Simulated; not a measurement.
# YPt3: other elements on the same sites, part 2 of 3

The structure type of YPt3 is kept and its elements are changed: Y → Ga; Pt → Pd. Wanted are volume, gap and formation energy of each.

DFT PBEsol, scalar-relativistic, plane waves, PAW. Earlier steps stand in the parts before.

**5. The relaxation (GaPt3)**

input.yaml

```yaml
crystal:
  lattice:
    - [3.8902317306, 0.0, 0.0]
    - [0.0, 3.8902317306, 0.0]
    - [0.0, 0.0, 3.8902317306]
  atoms:
    - { symbol: Ga, position: [0.0, 0.0, 0.0] }
    - { symbol: Pt, position: [0.0, 0.5, 0.5] }
    - { symbol: Pt, position: [0.5, 0.0, 0.5] }
    - { symbol: Pt, position: [0.5, 0.5, 0.0] }
basis:
  ecutwfc: 420
kpoints:
  mp_grid: { grid: [12, 12, 12] }
hamiltonian:
  xc: pbesol
scf:
  occupations: { method: gaussian, width: 0.1 }
output:
  forces: true
  stress: true
  eigenvalues: true
relax:
  adjacent_minimum: "off"
  f_tol: 0.01
  max_steps: 60
  cell: { stress_tol: 0.1 }
```

Started as:

```console
dft run input.yaml --threads 1 --pin off --max-ram 2560MiB --backend cpu --events-out ev --progress --plain --runs-dir out
```

What it wrote, shortened:

```text
Warning: RAYON_NUM_THREADS=1 ignored (pool sized by the plan → 1); use --threads N
[...]
Pseudopotentials: kind: paw
Pseudopotential: Ga, paw, valence charge 13, recommended cutoff 420 eV (normal), Ga.paw
Pseudopotential: Pt, paw, valence charge 18, recommended cutoff 420 eV (normal), Pt.paw
Functional definition: PBEsol
[...]
Crystal: 4 atoms, lattice volume = 58.874 Å³
[...]
--- Relaxed structure (1 steps of the walk, 1 accepted, 1 SCFs on fresh bases) ---
  F+E_penalty+E_count = -40896.47965237 eV   max|allowed force component| = 1.453e-29 eV/Å   (the final SCF, on the basis selected at the relaxed cell)
  cell:  # Å, volume = 58.8744 Å³
    - [3.8902317306, 0.0, 0.0]
    - [0.0, 3.8902317306, 0.0]
    - [0.0, 0.0, 3.8902317306]
  atoms:
    - { symbol: Ga, position: [0.0, 0.0, 0.0] }
    - { symbol: Pt, position: [0.0, 0.5, 0.5] }
    - { symbol: Pt, position: [0.5, 0.0, 0.5] }
    - { symbol: Pt, position: [0.5, 0.5, 0.0] }
```

It took 19 s on 1 thread of Arm Neoverse V2, shared host; peak memory 0.43 GiB.

Step by step:

```
step  energy from step 1 (eV/cell)  largest force component (eV/Å)  pressure (GPa)  volume (Å³)
   1                        0.0000                          0.0000           -0.05        58.87
   2                        0.0000                          0.0000           -0.05        58.87
```

Step 1 is the start. Step 2 repeats the geometry before it on a plane-wave basis chosen anew for that cell, so its energy need not be comparable with the rows above.

|  | before | after | change |
| --- | --- | --- | --- |
| a (Å) | 3.890 | 3.890 | 0.0 % |
| b (Å) | 3.890 | 3.890 | 0.0 % |
| c (Å) | 3.890 | 3.890 | 0.0 % |
| volume (Å³/atom) | 14.72 | 14.72 | 0.0 % |
| shortest distance (Å) | 2.751 | 2.751 | 0.0 % |
| space group (0.01 Å) | Pm-3m | Pm-3m | same |

Forces and stress were held to the start's 48 operations: a distortion of lower symmetry was not tested.

**6. Swap Pt → Pd**

YPd3 starts from the relaxed positions of YPt3, with all lengths scaled by 1.010, a guess from tabulated radii.

**7. Probe: one point at the start (YPd3)**

input.yaml

```yaml
crystal:
  lattice:
    - [4.1037182355, 0.0, 0.0]
    - [0.0, 4.1037182355, 0.0]
    - [0.0, 0.0, 4.1037182355]
  atoms:
    - { symbol: "Y", position: [0.0, 0.0, 0.0] }
    - { symbol: Pd, position: [0.0, 0.5, 0.5] }
    - { symbol: Pd, position: [0.5, 0.0, 0.5] }
    - { symbol: Pd, position: [0.5, 0.5, 0.0] }
basis:
  ecutwfc: 420
kpoints:
  mp_grid: { grid: [4, 4, 4] }
hamiltonian:
  xc: pbesol
scf:
  occupations: { method: gaussian, width: 0.1 }
output:
  forces: true
  stress: true
  eigenvalues: true
```

Started as:

```console
dft run input.yaml --threads 1 --pin off --max-ram 2560MiB --backend cpu --events-out ev --progress --plain --runs-dir out
```

What it wrote, shortened:

```text
[...]
SCF converged after 6 iterations
Free energy (F): -24518.481697 eV
[...]
E sigma→0 (E₀):  -24518.478775 eV
Entropy (-TS):   -0.005845 eV (-1.461 meV/atom)
Fermi energy:    17.184583 eV
[...]
--- Forces (eV/Å), atoms counted from 1 ---
  atom   1  Y      0.00000000     0.00000000    -0.00000000
  atom   2  Pd     0.00000000     0.00000000    -0.00000000
  atom   3  Pd     0.00000000    -0.00000000    -0.00000000
  atom   4  Pd     0.00000000    -0.00000000     0.00000000
[...]
--- Stress (GPa, compression-positive) ---
       -4.367538       0.000000       0.000000
        0.000000      -4.367538       0.000000
       -0.000000       0.000000      -4.367538
  P = ⅓ Tr σ = -4.3675 GPa (-43.675 kbar)
--- Band table (eV; the first three rows and the last of 10) ---
[...]
```

It took 1.3 s on 1 thread of Arm Neoverse V2, shared host; peak memory 0.31 GiB.

The probe gives pressure -4.4 GPa, largest force 0.00 eV/Å, gap on this mesh none (metal). By this gap the next run takes a mesh of 10×10×10.

(Continued in part 3 of 3.)
